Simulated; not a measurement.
# GaBN (doublet): the correlation ladder at distance N2–Ga3 = 1.663 Å, cc-pVDZ

Aim: climb from Hartree-Fock through coupled cluster and multireference methods for GaBN (doublet) at one geometry and basis, and see what each rung misses.

Method: cc-pVDZ, core rule «outside noble gas», up to 16 orbitals frozen; program: unnamed code, Gaussian basis.

Plan: UHF; CCSD(T) on ROHF; CCSD(T) on UHF; BCCD(T) on ROHF; CISD; CCSDT(Q) on ROHF; CCSDT(Q) on UHF; CASSCF and MRCISD+Q, 3 electrons in 3 orbitals; CASSCF and NEVPT2, 3 electrons in 3 orbitals; CASSCF and NEVPT2, 9 electrons in 11 orbitals.

30 further runs of the same task are left out: 1 for a known fault of the program, 1 for a mislabelled method, 25 that didn't finish, 3 set aside as unsound or not needed.

## (1) What is computed

The geometry derives from a PBE0/def2-TZVP stationary point (not a proven minimum). One bond is set to the value named and the two fragments are kept rigid. No spin-orbit coupling is included. The filled d shell of Ga may be among the frozen orbitals whatever the setting's name suggests; the logs give the count.

3 atoms, charge 0, spin multiplicity 2.

Atoms are counted from 1 here; the program's logs count them from 0.

Bond lengths: B1–N2 1.262 Å, N2–Ga3 1.663 Å. Angles: B1–N2–Ga3 180.0°.

In the tables R marks a restricted open-shell determinant and U an unrestricted one; 'valence' is the active space of 9 electrons in 11 orbitals; 'pair' is the active space of 3 electrons in 3 orbitals; energies count from the table's Hartree-Fock row.

## (2) UHF

File in.yaml:

```yaml
crystal:
  periodic: [false, false, false]
  atoms:
    - {symbol: B, position_ang: [0.000000, 0.000000, 1.395667]}
    - {symbol: N, position_ang: [0.000000, 0.000000, 0.133667]}
    - {symbol: Ga, position_ang: [0.000000, 0.000000, -1.529333]}
basis:
  gaussian: {orbitals: cc-pVDZ}
magnetization: {spin_polarized: true, initial_magnetization: 1}
hamiltonian: {xc: hf}
output: {orbitals: {seedname: orbitals}}
```

The run is started by

```
dft run in.yaml --threads 1 --pin off --events-out ev --progress --plain --max-ram 2393MiB
```

What it wrote:

```text
Functional definition: HF
  name "HF"
  cite "Fock, Z. Phys. 61, 126 (1930) doi:10.1007/BF01340294"
  parent pbe
  exchange = exact_x
  correlation = 0
596 factors; integrals over basis functions are off by at most 1.2e-3 eV
mean field evaluation 1: about -54480.1751 eV, gradient 2.8e1 eV
mean field evaluation 2: about -54480.2363 eV, gradient 2.8e1 eV
mean field evaluation 4: about -54484.4797 eV, gradient 3.8e0 eV
mean field evaluation 8: about -54485.4286 eV, gradient 1.3e0 eV
mean field evaluation 16: about -54485.4953 eV, gradient 2.4e-5 eV
mean field evaluation 32: about -54485.4906 eV, gradient 1.5e-1 eV
mean field evaluation 64: about -54483.6696 eV, gradient 1.1e0 eV
mean field evaluation 96: about -54485.4930 eV, gradient 1.7e-1 eV
mean field -54485.49528714 eV, -2002.3050202073 hartree, gradient 2.0e-5 eV, S^2 0.803113; 0 other end points of the search recorded, 0 dependent functions left out
reference -54485.49528714 eV, -2002.3050202073 hartree; 22, 21 occupied and 33, 34 virtual orbitals, 596 factors
Total energy: -54485.49528714 eV, -2002.3050202073 hartree
```

It took 1.8 s on 1 thread of Arm Neoverse V1, shared host.

From the report: ⟨S²⟩ of the determinant 0.803 (pure doublet: 0.75).

## (3) CCSD(T) on ROHF

in.yaml, as its differences from that of step 2:

```diff
@@ -8,4 +8,4 @@
   gaussian: {orbitals: cc-pVDZ}
-magnetization: {spin_polarized: true, initial_magnetization: 1}
-hamiltonian: {xc: hf}
-output: {orbitals: {seedname: orbitals}}
+magnetization: {spin_polarized: false, initial_magnetization: 1}
+correlation: {method: ccsd_t, electrons: outside_noble_gas}
+output: {forces: true}
```

The command is unchanged.

What it wrote, cut to the lines that bear on the results:

```text
Functional definition: HF
  name "HF"
  cite "Fock, Z. Phys. 61, 126 (1930) doi:10.1007/BF01340294"
  parent pbe
[...]
596 factors; integrals over basis functions are off by at most 1.2e-3 eV
[...]
mean field -54485.39951372 eV, -2002.3015005988 hartree, gradient 2.8e-6 eV, S^2 0.750000; 8 other end points of the search recorded, 0 dependent functions left out
[...]
determinant -54485.39951372 eV, -2002.3015005988 hartree, with singles and doubles -54492.81165530 eV, -2002.5738917780 hartree
determinant -54483.00268286 eV, -2002.2134186897 hartree, with singles and doubles -54489.98397830 eV, -2002.4699765649 hartree
determinant -54479.21586693 eV, -2002.0742557708 hartree, with singles and doubles -54489.38441936 eV, -2002.4479431803 hartree
16 core orbitals not correlated: weight in the atoms' cores, before any rotation towards them, 0.829 or more for the frozen orbitals, at most 0.158 for the correlated occupied ones
reference -54485.39951372 eV, -2002.3015005988 hartree; 6, 5 occupied and 33, 34 virtual orbitals, 596 factors
second order -6.89552500 eV of doubles, -0.02869789 eV of singles
cycle   1  -7.41365290 eV  change   -1.5e-3 eV  update   3.9e-3
[...]
cycle  11  -7.41634798 eV  change    2.7e-9 eV  update   1.1e-6
perturbative correction -0.33098167 eV, -0.0121633519 hartree
[...]
Total energy: -54493.14684337 eV, -2002.5862097121 hartree
Atom 0 at     0.000000     0.000000     1.395667 Å, force     0.000000     0.000000     2.070943 eV/Å
Atom 1 at     0.000000     0.000000     0.133667 Å, force     0.000000     0.000000     5.474126 eV/Å
Atom 2 at     0.000000     0.000000    -1.529333 Å, force    -0.000000    -0.000000    -7.545070 eV/Å
Dipole moment:     0.000000     0.000000     0.262800 e Å
```

Run time: 12 s. Hardware: 1 thread of Arm Neoverse V1, shared host.

From the report: correlation -7.7473 eV; T1 0.033; largest double amplitude 0.09.

## (4) CCSD(T) on UHF

in.yaml, as its differences from that of step 3:

```diff
@@ -8,3 +8,3 @@
   gaussian: {orbitals: cc-pVDZ}
-magnetization: {spin_polarized: false, initial_magnetization: 1}
+magnetization: {spin_polarized: true, initial_magnetization: 1}
 correlation: {method: ccsd_t, electrons: outside_noble_gas}
```

Launched as before.

What it wrote, cut to the lines that bear on the results:

```text
Functional definition: HF
  name "HF"
  cite "Fock, Z. Phys. 61, 126 (1930) doi:10.1007/BF01340294"
  parent pbe
[...]
596 factors; integrals over basis functions are off by at most 1.2e-3 eV
[...]
mean field -54485.49528714 eV, -2002.3050202073 hartree, gradient 5.8e-6 eV, S^2 0.803113; 12 other end points of the search recorded, 0 dependent functions left out
determinant -54485.49528714 eV, -2002.3050202073 hartree, with singles and doubles -54492.81092411 eV, -2002.5738649072 hartree
determinant -54483.15423266 eV, -2002.2189880419 hartree, with singles and doubles -54489.87705641 eV, -2002.4660472580 hartree
determinant -54483.08918101 eV, -2002.2165974381 hartree, with singles and doubles -54489.98603385 eV, -2002.4700521048 hartree
determinant -54482.30667684 eV, -2002.1878409399 hartree, with singles and doubles -54489.54113331 eV, -2002.4537023117 hartree
16 core orbitals not correlated: weight in the atoms' cores, before any rotation towards them, 0.818 or more for the frozen orbitals, at most 0.170 for the correlated occupied ones
reference -54485.49528714 eV, -2002.3050202073 hartree; 6, 5 occupied and 33, 34 virtual orbitals, 596 factors
second order -6.81933546 eV of doubles, -0.00000000 eV of singles
cycle   1  -7.31715169 eV  change   -1.5e-3 eV  update   3.6e-3
[...]
cycle  12  -7.32094151 eV  change   -3.6e-7 eV  update   3.0e-7
perturbative correction -0.32534765 eV, -0.0119563058 hartree
[...]
Total energy: -54493.14157631 eV, -2002.5860161513 hartree
Atom 0 at     0.000000     0.000000     1.395667 Å, force     0.000000    -0.000000     2.023041 eV/Å
Atom 1 at     0.000000     0.000000     0.133667 Å, force    -0.000000    -0.000000     5.514559 eV/Å
Atom 2 at     0.000000     0.000000    -1.529333 Å, force     0.000000     0.000000    -7.537600 eV/Å
Dipole moment:     0.000000     0.000000     0.269693 e Å
```

Wall time 18 s (1 thread of Arm Neoverse V1, shared host).

From the report: ⟨S²⟩ of the determinant 0.803 (pure doublet: 0.75); correlation -7.6463 eV; T1 0.031; largest double amplitude 0.09.

## (5) BCCD(T) on ROHF

in.yaml, as its differences from that of step 4:

```diff
@@ -8,4 +8,3 @@
   gaussian: {orbitals: cc-pVDZ}
-magnetization: {spin_polarized: true, initial_magnetization: 1}
-correlation: {method: ccsd_t, electrons: outside_noble_gas}
-output: {forces: true}
+magnetization: {spin_polarized: false, initial_magnetization: 1}
+correlation: {method: bccd_t, electrons: outside_noble_gas}
```

Same command.

What it wrote, cut to the lines that bear on the results:

```text
Functional definition: HF
  name "HF"
  cite "Fock, Z. Phys. 61, 126 (1930) doi:10.1007/BF01340294"
  parent pbe
[...]
596 factors; integrals over basis functions are off by at most 1.2e-3 eV
[...]
mean field -54485.39951372 eV, -2002.3015005988 hartree, gradient 2.8e-6 eV, S^2 0.750000; 8 other end points of the search recorded, 0 dependent functions left out
[...]
determinant -54485.39951372 eV, -2002.3015005988 hartree, with singles and doubles -54492.81165530 eV, -2002.5738917780 hartree
determinant -54483.00268286 eV, -2002.2134186897 hartree, with singles and doubles -54489.98397830 eV, -2002.4699765649 hartree
determinant -54479.21586693 eV, -2002.0742557708 hartree, with singles and doubles -54489.38441936 eV, -2002.4479431803 hartree
16 core orbitals not correlated: weight in the atoms' cores, before any rotation towards them, 0.829 or more for the frozen orbitals, at most 0.158 for the correlated occupied ones
reference -54485.39951372 eV, -2002.3015005988 hartree; 6, 5 occupied and 33, 34 virtual orbitals, 596 factors
second order -6.89552500 eV of doubles, -0.02869789 eV of singles
cycle   1  -7.37678142 eV  change    3.5e-2 eV  update   1.9e-2
[...]
cycle  11  -7.38328295 eV  change   -7.3e-6 eV  update   1.2e-5
perturbative correction -0.36454816 eV, -0.0133968978 hartree
Total energy: -54493.14734483 eV, -2002.5862281405 hartree
```

Wall time 8.5 s (1 thread of Arm Neoverse V1, shared host).

From the report: correlation -7.7478 eV; largest double amplitude 0.09.

## (6) CISD

in.yaml, as its differences from that of step 5:

```diff
@@ -9,2 +9,2 @@
 magnetization: {spin_polarized: false, initial_magnetization: 1}
-correlation: {method: bccd_t, electrons: outside_noble_gas}
+correlation: {active_space: {ras: {orbitals: [5, 1, 33], electrons: 11, max_holes: 2, max_particles: 2}, fixed_orbitals: true}}
```

The command is unchanged.

What it wrote:

```text
Functional definition: HF
  name "HF"
  cite "Fock, Z. Phys. 61, 126 (1930) doi:10.1007/BF01340294"
  parent pbe
  exchange = exact_x
  correlation = 0
596 factors; integrals over basis functions are off by at most 1.2e-3 eV
mean field evaluation 1: about -54480.1800 eV, gradient 3.8e1 eV
mean field evaluation 2: about -54480.2407 eV, gradient 3.8e1 eV
mean field evaluation 4: about -54484.5131 eV, gradient 5.8e0 eV
mean field evaluation 8: about -54485.3668 eV, gradient 1.4e0 eV
mean field evaluation 16: about -54485.3995 eV, gradient 1.8e-6 eV
mean field evaluation 32: about -54485.3995 eV, gradient 2.1e-6 eV
mean field evaluation 64: about -54485.3909 eV, gradient 8.3e-1 eV
mean field evaluation 96: about -54484.9802 eV, gradient 4.7e0 eV
mean field -54485.39951372 eV, -2002.3015005988 hartree, gradient 2.8e-6 eV, S^2 0.750000; 8 other end points of the search recorded, 0 dependent functions left out
reference -54485.39951372 eV, -2002.3015005988 hartree; 22, 21 occupied and 33, 34 virtual orbitals, 596 factors
state -54491.87024579 eV, -2002.5392956166 hartree
Total energy: -54491.87024579 eV, -2002.5392956166 hartree
```

It took 4.5 s on 1 thread of Arm Neoverse V1, shared host.

From the report: 19,238 determinants.

## (7) CCSDT(Q) on ROHF

in.yaml, as its differences from that of step 6:

```diff
@@ -9,2 +9,2 @@
 magnetization: {spin_polarized: false, initial_magnetization: 1}
-correlation: {active_space: {ras: {orbitals: [5, 1, 33], electrons: 11, max_holes: 2, max_particles: 2}, fixed_orbitals: true}}
+correlation: {method: ccsdt_q, electrons: outside_noble_gas}
```

Same command.

What it wrote, cut to the lines that bear on the results:

```text
Functional definition: HF
  name "HF"
  cite "Fock, Z. Phys. 61, 126 (1930) doi:10.1007/BF01340294"
  parent pbe
[...]
1040 factors; integrals over basis functions are off by at most 2.2e-7 eV
[...]
mean field -54485.39964687 eV, -2002.3015054923 hartree, gradient 2.4e-6 eV, S^2 0.750000; 8 other end points of the search recorded, 0 dependent functions left out
[...]
determinant -54485.39964687 eV, -2002.3015054923 hartree, with singles and doubles -54492.81178885 eV, -2002.5738966856 hartree
determinant -54483.00280979 eV, -2002.2134233539 hartree, with singles and doubles -54489.98411181 eV, -2002.4699814711 hartree
determinant -54479.21600023 eV, -2002.0742606697 hartree, with singles and doubles -54489.38455107 eV, -2002.4479480205 hartree
16 core orbitals not correlated: weight in the atoms' cores, before any rotation towards them, 0.829 or more for the frozen orbitals, at most 0.158 for the correlated occupied ones
reference -54485.39964687 eV, -2002.3015054923 hartree; 6, 5 occupied and 33, 34 virtual orbitals, 1040 factors
second order -6.89553112 eV of doubles, -0.02869798 eV of singles
cycle   1  -6.99517151 eV  change   -7.0e-2 eV  update   1.2e-1
[...]
cycle  20  -7.77563554 eV  change   -2.4e-8 eV  update   9.1e-7
perturbative correction -0.02612637 eV, -0.0009601264 hartree
Total energy: -54493.20140878 eV, -2002.5882149541 hartree
```

It took 40 s on 1 thread of Arm Neoverse V1, shared host; peak memory 0.47 GiB.

From the report: correlation -7.8018 eV; T1 0.038; largest double amplitude 0.09.

(Continued in part 2 of 2.)
